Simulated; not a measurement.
**C₂H₈ClInSi: single points with varied inputs**

How do the results and run time of C₂H₈ClInSi respond when the settings are drawn wide?

The runs use an electronic-structure code, Gaussian basis; the settings change from run to run.

## (1) The geometry

The geometry comes from an earlier relaxation with PBE0-D4 in a triple-zeta def2 set; it is a stationary point, not always the lowest conformer. In takes a core potential in def2 sets; no spin-orbit term is included.

SMILES `CC[SiH](Cl)[InH2]`, 13 atoms, charge 0, spin multiplicity 1.

Atoms are counted from 1 here; the program's logs count them from 0.

Bond lengths: C1–C2 1.524 Å, C1–H6 1.092 Å, C1–H7 1.094 Å, C1–H8 1.093 Å, C2–Si3 1.877 Å, C2–H9 1.095 Å, C2–H10 1.097 Å, Si3–Cl4 2.084 Å, Si3–In5 2.586 Å, Si3–H11 1.490 Å, In5–H12 1.732 Å, In5–H13 1.728 Å. Angles: C2–C1–H6 111.2°, C2–C1–H7 111.7°, C2–C1–H8 111.5°, H6–C1–H7 107.3°, H6–C1–H8 107.7°, H7–C1–H8 107.3°, C1–C2–Si3 114.4°, C1–C2–H9 110.6°, C1–C2–H10 110.9°, Si3–C2–H9 107.2°, Si3–C2–H10 107.1°, H9–C2–H10 106.2°, C2–Si3–Cl4 107.8°, C2–Si3–In5 113.6°, C2–Si3–H11 108.9°, Cl4–Si3–In5 108.3°, Cl4–Si3–H11 105.3°, In5–Si3–H11 112.5° and more.

## (2) MP2/x2c-TZVPPall

Set apart from the defaults: charge +1, multiplicity 2, restricted open-shell orbitals, finite nuclei.

File in.yaml:

```yaml
crystal:
  periodic: [false, false, false]
  atoms:
    - {symbol: C, position_ang: [-0.247091, 0.306695, 1.717152]}
    - {symbol: C, position_ang: [0.433247, -0.801630, 0.923084]}
    - {symbol: Si, position_ang: [-0.088357, -0.896477, -0.877993]}
    - {symbol: Cl, position_ang: [-2.111183, -1.394621, -0.930088]}
    - {symbol: In, position_ang: [0.234008, 1.321407, -2.167365]}
    - {symbol: H, position_ang: [-1.333541, 0.196110, 1.699697]}
    - {symbol: H, position_ang: [-0.014949, 1.295833, 1.310468]}
    - {symbol: H, position_ang: [0.070308, 0.303289, 2.762574]}
    - {symbol: H, position_ang: [0.228193, -1.779372, 1.372484]}
    - {symbol: H, position_ang: [1.523270, -0.680249, 0.936856]}
    - {symbol: H, position_ang: [0.615245, -2.039545, -1.525305]}
    - {symbol: H, position_ang: [1.718581, 1.668839, -2.988395]}
    - {symbol: H, position_ang: [-1.027740, 2.499720, -2.233170]}
basis:
  gaussian: {orbitals: x2c-TZVPPall, nuclear_model: gaussian}
total_charge: 1
magnetization: {spin_polarized: false, initial_magnetization: 1}
hamiltonian: {xc: {name: HF}}
correlation: {method: mp2}
output: {forces: true}
```

The run is started by

```
dft run in.yaml --threads 2 --pin off --events-out ev --progress --plain --max-ram 22528MiB --backend cuda --devices 0, --max-vram 18GiB
```

The log of the run:

```text
Functional definition: HF
  name "HF"
  cite "Fock, Z. Phys. 61, 126 (1930) doi:10.1007/BF01340294"
  parent pbe
  exchange = exact_x
  correlation = 0
2070 factors; integrals over basis functions are off by at most 1.1e-3 eV
mean field evaluation 1: about -182552.1389 eV, gradient 4.4e1 eV
mean field evaluation 2: about -182552.1407 eV, gradient 4.4e1 eV
mean field evaluation 4: about -182557.9555 eV, gradient 5.4e0 eV
mean field evaluation 8: about -182558.1211 eV, gradient 7.4e-1 eV
mean field evaluation 16: about -182556.4323 eV, gradient 1.4e0 eV
mean field -182558.12896663 eV, -6708.8874971793 hartree, gradient 2.4e-6 eV, S^2 0.750000; 3 other end points of the search recorded, 0 dependent functions left out
mean field evaluation 32: about -182552.1418 eV, gradient 3.2e1 eV
30 core orbitals not correlated: weight in the atoms' cores, before any rotation towards them, 1.000 or more for the frozen orbitals, at most 0.000 for the correlated occupied ones
reference -182558.12896663 eV, -6708.8874971793 hartree; 20, 19 occupied and 268, 269 virtual orbitals, 2070 factors
second order -26.03057104 eV of doubles, -0.04767011 eV of singles
the calculation of the forces begins
Total energy: -182584.20720777 eV, -6709.8458548649 hartree
Relativity: scalar
Atom 0 at    -0.247091     0.306695     1.717152 Å, force    -0.255967     0.323510     0.168407 eV/Å
Atom 1 at     0.433247    -0.801630     0.923084 Å, force     0.570246     1.051734     0.113976 eV/Å
Atom 2 at    -0.088357    -0.896477    -0.877993 Å, force    -1.317071    -3.269133     1.512009 eV/Å
Atom 3 at    -2.111183    -1.394621    -0.930088 Å, force     1.109746     0.732401    -0.304160 eV/Å
Atom 4 at     0.234008     1.321407    -2.167365 Å, force     0.209755     2.260956    -1.279770 eV/Å
Atom 5 at    -1.333541     0.196110     1.699697 Å, force     0.130477    -0.010741     0.030902 eV/Å
Atom 6 at    -0.014949     1.295833     1.310468 Å, force     0.017824    -0.115531     0.106304 eV/Å
Atom 7 at     0.070308     0.303289     2.762574 Å, force    -0.014304    -0.059780    -0.193165 eV/Å
Atom 8 at     0.228193    -1.779372     1.372484 Å, force    -0.186398    -0.151111    -0.486745 eV/Å
Atom 9 at     1.523270    -0.680249     0.936856 Å, force    -0.103914    -0.009468    -0.028167 eV/Å
Atom 10 at     0.615245    -2.039545    -1.525305 Å, force     0.009391     0.603909    -0.449061 eV/Å
Atom 11 at     1.718581     1.668839    -2.988395 Å, force    -0.185102    -0.671724     0.442501 eV/Å
Atom 12 at    -1.027740     2.499720    -2.233170 Å, force     0.015318    -0.685021     0.366970 eV/Å
Dipole moment:     0.423248    -0.016799     0.132728 e Å
```

It took 8 s on 1 × H100 (card shared with other runs) with 2 threads of AMD EPYC 7R13, shared host; peak host memory 1.6 GiB.

Largest force 3.835 eV/Å.

## (3) r2SCAN0/def2-TZVPD

This run has unrestricted orbitals, D3(BJ) with three-body dispersion.

in.yaml, as its differences from that of step 2:

```diff
@@ -17,7 +17,5 @@
 basis:
-  gaussian: {orbitals: x2c-TZVPPall, nuclear_model: gaussian}
-total_charge: 1
-magnetization: {spin_polarized: false, initial_magnetization: 1}
-hamiltonian: {xc: {name: HF}}
-correlation: {method: mp2}
+  gaussian: {orbitals: def2-TZVPD}
+magnetization: {spin_polarized: true, initial_magnetization: 0}
+hamiltonian: {xc: {name: r2SCAN0}, dispersion: d3bjatm}
 output: {forces: true}
```

Same command.

The log of the run:

```text
Functional definition: r2SCAN0
  name "r2SCAN0"
  cite "Bursch, Neugebauer, Ehlert & Grimme, J. Chem. Phys. 156, 134105 (2022) doi:10.1063/5.0086040"
  cite "Furness, Kaplan, Ning, Perdew & Sun, J. Phys. Chem. Lett. 11, 8208 (2020) doi:10.1021/acs.jpclett.0c02405"
  cite "Furness, Kaplan, Ning, Perdew & Sun, J. Phys. Chem. Lett. 11, 9248 (2020) doi:10.1021/acs.jpclett.0c03077"
  parent r2scan
  parameter a = 0.25
  parameter k0 = 0.174
  parameter k1 = 0.065
  parameter a1 = 4.9479
  exchange = (1 - a)*r2scan_x(k0 = k0, k1 = k1, a1 = a1) + a*exact_x
  correlation = r2scan_c
1873 factors; their error is unknown
mean field evaluation 1: about -27771.9390 eV, gradient 3.9e1 eV
mean field evaluation 2: about -27768.3433 eV, gradient 4.5e1 eV
mean field evaluation 4: about -27778.9710 eV, gradient 2.0e0 eV
mean field evaluation 8: about -27778.9909 eV, gradient 1.1e-1 eV
mean field evaluation 16: about -27779.0457 eV, gradient 3.6e-3 eV
mean field -27779.04565651 eV, -1020.8610985632 hartree, gradient 2.8e-5 eV, S^2 0.000000; 0 other end points of the search recorded, 0 dependent functions left out
the calculation of the forces begins
reference -27779.04568377 eV, -1020.8610995652 hartree; 36, 36 occupied and 255, 255 virtual orbitals, 1873 factors
Total energy: -27779.16821484 eV, -1020.8656024988 hartree
Atom 0 at    -0.247091     0.306695     1.717152 Å, force    -0.047509     0.073299     0.066240 eV/Å
Atom 1 at     0.433247    -0.801630     0.923084 Å, force     0.049274    -0.073917    -0.036827 eV/Å
Atom 2 at    -0.088357    -0.896477    -0.877993 Å, force     0.017859    -0.040577     0.014231 eV/Å
Atom 3 at    -2.111183    -1.394621    -0.930088 Å, force     0.083204     0.018576     0.007388 eV/Å
Atom 4 at     0.234008     1.321407    -2.167365 Å, force     0.004001     0.026998    -0.014792 eV/Å
Atom 5 at    -1.333541     0.196110     1.699697 Å, force     0.150934     0.010460     0.000308 eV/Å
Atom 6 at    -0.014949     1.295833     1.310468 Å, force    -0.026739    -0.135163     0.047888 eV/Å
Atom 7 at     0.070308     0.303289     2.762574 Å, force    -0.043932    -0.000747    -0.151230 eV/Å
Atom 8 at     0.228193    -1.779372     1.372484 Å, force     0.026416     0.128408    -0.049900 eV/Å
Atom 9 at     1.523270    -0.680249     0.936856 Å, force    -0.140870    -0.014555     0.008758 eV/Å
Atom 10 at     0.615245    -2.039545    -1.525305 Å, force    -0.060092     0.093665     0.055814 eV/Å
Atom 11 at     1.718581     1.668839    -2.988395 Å, force    -0.089707    -0.017049     0.049404 eV/Å
Atom 12 at    -1.027740     2.499720    -2.233170 Å, force     0.077162    -0.069399     0.002718 eV/Å
Dipole moment:     0.329695     0.068948     0.209972 e Å
```

Run time: 3.6 s. Hardware: 1 × H100 (card shared with other runs) with 2 threads of AMD EPYC 7R13, shared host; peak host memory 1 GiB.

Largest force 0.157 eV/Å, dipole 1.91 D, ⟨S²⟩ 0.000.

## (4) RPBE/def2-SVPD

Options: charge +1, multiplicity 2, atoms shaken by 0.08 Å, high accuracy.

File in.yaml:

```yaml
crystal:
  periodic: [false, false, false]
  atoms:
    - {symbol: C, position_ang: [-0.141572, 0.161911, 1.742136]}
    - {symbol: C, position_ang: [0.253312, -0.760951, 0.854433]}
    - {symbol: Si, position_ang: [-0.186530, -0.985554, -0.888112]}
    - {symbol: Cl, position_ang: [-2.190195, -1.384117, -1.001978]}
    - {symbol: In, position_ang: [0.297849, 1.236666, -2.290961]}
    - {symbol: H, position_ang: [-1.274130, 0.354334, 1.645886]}
    - {symbol: H, position_ang: [-0.076140, 1.334475, 1.308292]}
    - {symbol: H, position_ang: [0.032409, 0.284526, 2.808567]}
    - {symbol: H, position_ang: [0.230646, -1.862169, 1.345539]}
    - {symbol: H, position_ang: [1.585518, -0.553529, 0.973422]}
    - {symbol: H, position_ang: [0.639297, -2.143921, -1.658894]}
    - {symbol: H, position_ang: [1.716841, 1.711165, -2.929834]}
    - {symbol: H, position_ang: [-1.178401, 2.484613, -2.129029]}
basis:
  gaussian: {orbitals: def2-SVPD}
total_charge: 1
magnetization: {spin_polarized: true, initial_magnetization: 1}
hamiltonian: {xc: {name: RPBE}}
accuracy: high
```

The run is started by

```
dft run in.yaml --threads 2 --pin off --events-out ev --progress --plain --max-ram 22528MiB --backend cpu
```

The log of the run:

```text
Functional definition: RPBE
  name "RPBE"
  cite "Hammer, Hansen & Nørskov, Phys. Rev. B 59, 7413 (1999) doi:10.1103/PhysRevB.59.7413"
  cite "Perdew, Burke & Ernzerhof, Phys. Rev. Lett. 77, 3865 (1996) doi:10.1103/PhysRevLett.77.3865"
  parameter kappa = 0.804
  parameter beta = 0.06672455060314922
  exchange = rpbe_x(kappa = kappa, mu = beta*pi^2/3)
  correlation = pbe_c(beta = beta)
3912 factors; integrals over basis functions are off by at most 4.1e-9 eV
mean field evaluation 1: about -27739.8558 eV, gradient 6.3e1 eV
mean field evaluation 2: about -27498.9192 eV, gradient 1.5e2 eV
mean field evaluation 4: about -27754.1982 eV, gradient 2.2e1 eV
mean field evaluation 8: about -27760.8607 eV, gradient 1.0e0 eV
mean field evaluation 16: about -27760.8715 eV, gradient 8.7e-3 eV
mean field evaluation 32: about -27760.8715 eV, gradient 8.3e-8 eV
mean field -27760.87152565 eV, -1020.1932115731 hartree, gradient 8.3e-8 eV, S^2 0.754596; 5 other end points of the search recorded, 0 dependent functions left out
reference -27760.87153222 eV, -1020.1932118145 hartree; 36, 35 occupied and 151, 152 virtual orbitals, 3912 factors
Total energy: -27760.87153222 eV, -1020.1932118145 hartree
```

It took 25 s on 2 threads of AMD EPYC 7R13, shared host; peak memory 1.2 GiB.

⟨S²⟩ 0.755.

## (5) PBE-QIDH/ANO-RCC-VTZP

Options: relativity set to scalar, the search for lower states set to light.

File in.yaml:

```yaml
crystal:
  periodic: [false, false, false]
  atoms:
    - {symbol: C, position_ang: [-0.247091, 0.306695, 1.717152]}
    - {symbol: C, position_ang: [0.433247, -0.801630, 0.923084]}
    - {symbol: Si, position_ang: [-0.088357, -0.896477, -0.877993]}
    - {symbol: Cl, position_ang: [-2.111183, -1.394621, -0.930088]}
    - {symbol: In, position_ang: [0.234008, 1.321407, -2.167365]}
    - {symbol: H, position_ang: [-1.333541, 0.196110, 1.699697]}
    - {symbol: H, position_ang: [-0.014949, 1.295833, 1.310468]}
    - {symbol: H, position_ang: [0.070308, 0.303289, 2.762574]}
    - {symbol: H, position_ang: [0.228193, -1.779372, 1.372484]}
    - {symbol: H, position_ang: [1.523270, -0.680249, 0.936856]}
    - {symbol: H, position_ang: [0.615245, -2.039545, -1.525305]}
    - {symbol: H, position_ang: [1.718581, 1.668839, -2.988395]}
    - {symbol: H, position_ang: [-1.027740, 2.499720, -2.233170]}
basis:
  gaussian: {orbitals: ANO-RCC-VTZP}
hamiltonian: {xc: {name: PBE-QIDH}, pseudopotentials: {relativity: scalar}}
scf: {lower_state_search: light}
output: {forces: true}
```

The run is started by

```
dft run in.yaml --threads 2 --pin off --events-out ev --progress --plain --max-ram 22528MiB --backend cuda --devices 0, --max-vram 18GiB
```

The log of the run:

```text
Functional definition: PBE-QIDH
  name "PBE-QIDH"
  cite "Brémond, Sancho-García, Pérez-Jiménez & Adamo, J. Chem. Phys. 141, 031101 (2014) doi:10.1063/1.4890314"
  cite "Perdew, Burke & Ernzerhof, Phys. Rev. Lett. 77, 3865 (1996) doi:10.1103/PhysRevLett.77.3865"
  parameter a = 3^(-1/3)
  parameter c = 1/3
  exchange = (1 - a)*pbe_x + a*exact_x
  correlation = (1 - c)*pbe_c + c*(mp2_os + mp2_ss)
1949 factors; integrals over basis functions are off by at most 1.2e-3 eV
mean field evaluation 1: about -182636.3635 eV, gradient 3.9e1 eV
mean field evaluation 2: about -182636.5463 eV, gradient 3.9e1 eV
mean field evaluation 4: about -182640.4123 eV, gradient 3.3e0 eV
mean field evaluation 8: about -182640.4478 eV, gradient 2.5e-1 eV
mean field evaluation 16: about -182640.4480 eV, gradient 2.6e-4 eV
mean field -182640.44799089 eV, -6711.9126655230 hartree, gradient 7.6e-6 eV, S^2 0.000000; 0 other end points of the search recorded, 0 dependent functions left out
30 core orbitals not correlated: weight in the atoms' cores, before any rotation towards them, 1.000 or more for the frozen orbitals, at most 0.000 for the correlated occupied ones
reference -182640.44801744 eV, -6711.9126664989 hartree; 20, 20 occupied and 258, 258 virtual orbitals, 1949 factors
second order -35.50062975 eV of doubles, -0.00000000 eV of singles
the calculation of the forces begins
Total energy: -182652.28156069 eV, -6712.3475411922 hartree
Relativity: scalar
Atom 0 at    -0.247091     0.306695     1.717152 Å, force    -0.049001     0.079419     0.060633 eV/Å
Atom 1 at     0.433247    -0.801630     0.923084 Å, force     0.058179    -0.090250     0.020311 eV/Å
Atom 2 at    -0.088357    -0.896477    -0.877993 Å, force     0.050372    -0.023156    -0.017376 eV/Å
Atom 3 at    -2.111183    -1.394621    -0.930088 Å, force     0.089462     0.022704     0.011261 eV/Å
Atom 4 at     0.234008     1.321407    -2.167365 Å, force     0.006267     0.088512    -0.058200 eV/Å
Atom 5 at    -1.333541     0.196110     1.699697 Å, force     0.183370     0.006897    -0.002125 eV/Å
Atom 6 at    -0.014949     1.295833     1.310468 Å, force    -0.030461    -0.170724     0.057130 eV/Å
Atom 7 at     0.070308     0.303289     2.762574 Å, force    -0.051981    -0.003944    -0.190851 eV/Å
Atom 8 at     0.228193    -1.779372     1.372484 Å, force     0.026457     0.164452    -0.064162 eV/Å
Atom 9 at     1.523270    -0.680249     0.936856 Å, force    -0.176466    -0.010331     0.002081 eV/Å
Atom 10 at     0.615245    -2.039545    -1.525305 Å, force    -0.079881     0.119796     0.068041 eV/Å
Atom 11 at     1.718581     1.668839    -2.988395 Å, force    -0.171324    -0.044886     0.100928 eV/Å
Atom 12 at    -1.027740     2.499720    -2.233170 Å, force     0.145006    -0.138488     0.012331 eV/Å
Dipole moment:     0.337274     0.079391     0.201766 e Å
```

Run time: 14 s. Hardware: 1 × H100 (card shared with other runs) with 2 threads of AMD EPYC 7R13, shared host; peak host memory 2.4 GiB.

Largest force 0.204 eV/Å, dipole 1.93 D.

## (6) HSE06/def2-TZVP

Options: unrestricted orbitals, coordinates scaled by 0.92, a grid of angular degree 11, D4 dispersion, relativity set to none.

File in.yaml:

```yaml
crystal:
  periodic: [false, false, false]
  atoms:
    - {symbol: C, position_ang: [-0.227324, 0.282159, 1.579779]}
    - {symbol: C, position_ang: [0.398587, -0.737499, 0.849237]}
    - {symbol: Si, position_ang: [-0.081288, -0.824759, -0.807754]}
    - {symbol: Cl, position_ang: [-1.942289, -1.283051, -0.855681]}
    - {symbol: In, position_ang: [0.215287, 1.215695, -1.993976]}
    - {symbol: H, position_ang: [-1.226857, 0.180421, 1.563721]}
    - {symbol: H, position_ang: [-0.013753, 1.192166, 1.205631]}
    - {symbol: H, position_ang: [0.064684, 0.279026, 2.541568]}
    - {symbol: H, position_ang: [0.209937, -1.637022, 1.262686]}
    - {symbol: H, position_ang: [1.401409, -0.625829, 0.861907]}
    - {symbol: H, position_ang: [0.566026, -1.876382, -1.403280]}
    - {symbol: H, position_ang: [1.581094, 1.535332, -2.749323]}
    - {symbol: H, position_ang: [-0.945521, 2.299742, -2.054516]}
basis:
  gaussian: {orbitals: def2-TZVP, final_grid: {core_spheres: 5, valence_spheres: 4, degree: 11}}
magnetization: {spin_polarized: true, initial_magnetization: 0}
hamiltonian: {xc: {name: HSE06}, dispersion: d4, pseudopotentials: {relativity: none}}
output: {forces: true}
```

The run is started by

```
dft run in.yaml --threads 2 --pin off --events-out ev --progress --plain --max-ram 22528MiB --backend cpu
```

The log of the run:

```text
Functional definition: HSE06
  name "HSE06"
  cite "Heyd, Scuseria & Ernzerhof, J. Chem. Phys. 118, 8207 (2003) doi:10.1063/1.1564060"
  cite "Krukau, Vydrov, Izmaylov & Scuseria, J. Chem. Phys. 125, 224106 (2006) doi:10.1063/1.2404663"
  cite "Heyd & Scuseria, J. Chem. Phys. 120, 7274 (2004) doi:10.1063/1.1668634"
  cite "Ernzerhof & Perdew, J. Chem. Phys. 109, 3313 (1998) doi:10.1063/1.476928"
  cite "Perdew, Burke & Ernzerhof, Phys. Rev. Lett. 77, 3865 (1996) doi:10.1103/PhysRevLett.77.3865"
  parent pbe
  parameter a = 0.25
  parameter omega = 0.11/bohr
  # The whole range is PBE's own exchange, as in plane waves. The composition of these papers is wPBEh.
  exchange = pbe_x - a*pbe_x_sr(omega) + a*exact_x_sr(omega)
  correlation = pbe_c
1729 factors; their error is unknown
113 factors; integrals over basis functions are off by at most 3.7e-7 eV
mean field evaluation 1: about -27756.2636 eV, gradient 5.1e1 eV
mean field evaluation 2: about -27726.4328 eV, gradient 8.4e1 eV
mean field evaluation 4: about -27767.9063 eV, gradient 6.0e0 eV
mean field evaluation 8: about -27768.0329 eV, gradient 1.3e-1 eV
mean field evaluation 16: about -27768.1384 eV, gradient 5.0e-4 eV
mean field -27768.13840141 eV, -1020.4602643317 hartree, gradient 3.5e-5 eV, S^2 0.000000; 0 other end points of the search recorded, 0 dependent functions left out
the calculation of the forces begins
reference -27768.13846352 eV, -1020.4602666141 hartree; 36, 36 occupied and 198, 198 virtual orbitals, 1729 factors
Total energy: -27768.44090172 eV, -1020.4713810129 hartree
Atom 0 at    -0.227324     0.282159     1.579779 Å, force    -0.055544     0.420445     0.311262 eV/Å
Atom 1 at     0.398587    -0.737499     0.849237 Å, force     0.281944    -0.274949    -0.497147 eV/Å
Atom 2 at    -0.081288    -0.824759    -0.807754 Å, force     1.223822     0.775705    -1.341666 eV/Å
Atom 3 at    -1.942289    -1.283051    -0.855681 Å, force    -4.195783    -1.088468    -0.163618 eV/Å
Atom 4 at     0.215287     1.215695    -1.993976 Å, force     0.259077    -0.146383    -0.116816 eV/Å
Atom 5 at    -1.226857     0.180421     1.563721 Å, force    -3.924199    -0.281213     0.125756 eV/Å
Atom 6 at    -0.013753     1.192166     1.205631 Å, force     0.681665     3.460109    -1.240537 eV/Å
Atom 7 at     0.064684     0.279026     2.541568 Å, force     0.978456     0.167512     3.765828 eV/Å
Atom 8 at     0.209937    -1.637022     1.262686 Å, force    -0.613349    -3.410036     1.481931 eV/Å
Atom 9 at     1.401409    -0.625829     0.861907 Å, force     3.828546     0.305886     0.133721 eV/Å
Atom 10 at     0.566026    -1.876382    -1.403280 Å, force     1.385225    -2.073891    -1.306437 eV/Å
Atom 11 at     1.581094     1.535332    -2.749323 Å, force     1.805844     0.468472    -1.052890 eV/Å
Atom 12 at    -0.945521     2.299742    -2.054516 Å, force    -1.655705     1.676810    -0.099388 eV/Å
Dipole moment:     0.212996     0.000708     0.236482 e Å
```

It took 11 s on 2 threads of AMD EPYC 7R13, shared host; peak memory 1 GiB.

Largest force 4.338 eV/Å, dipole 1.53 D, ⟨S²⟩ 0.000.

[end of part 1 of 2]
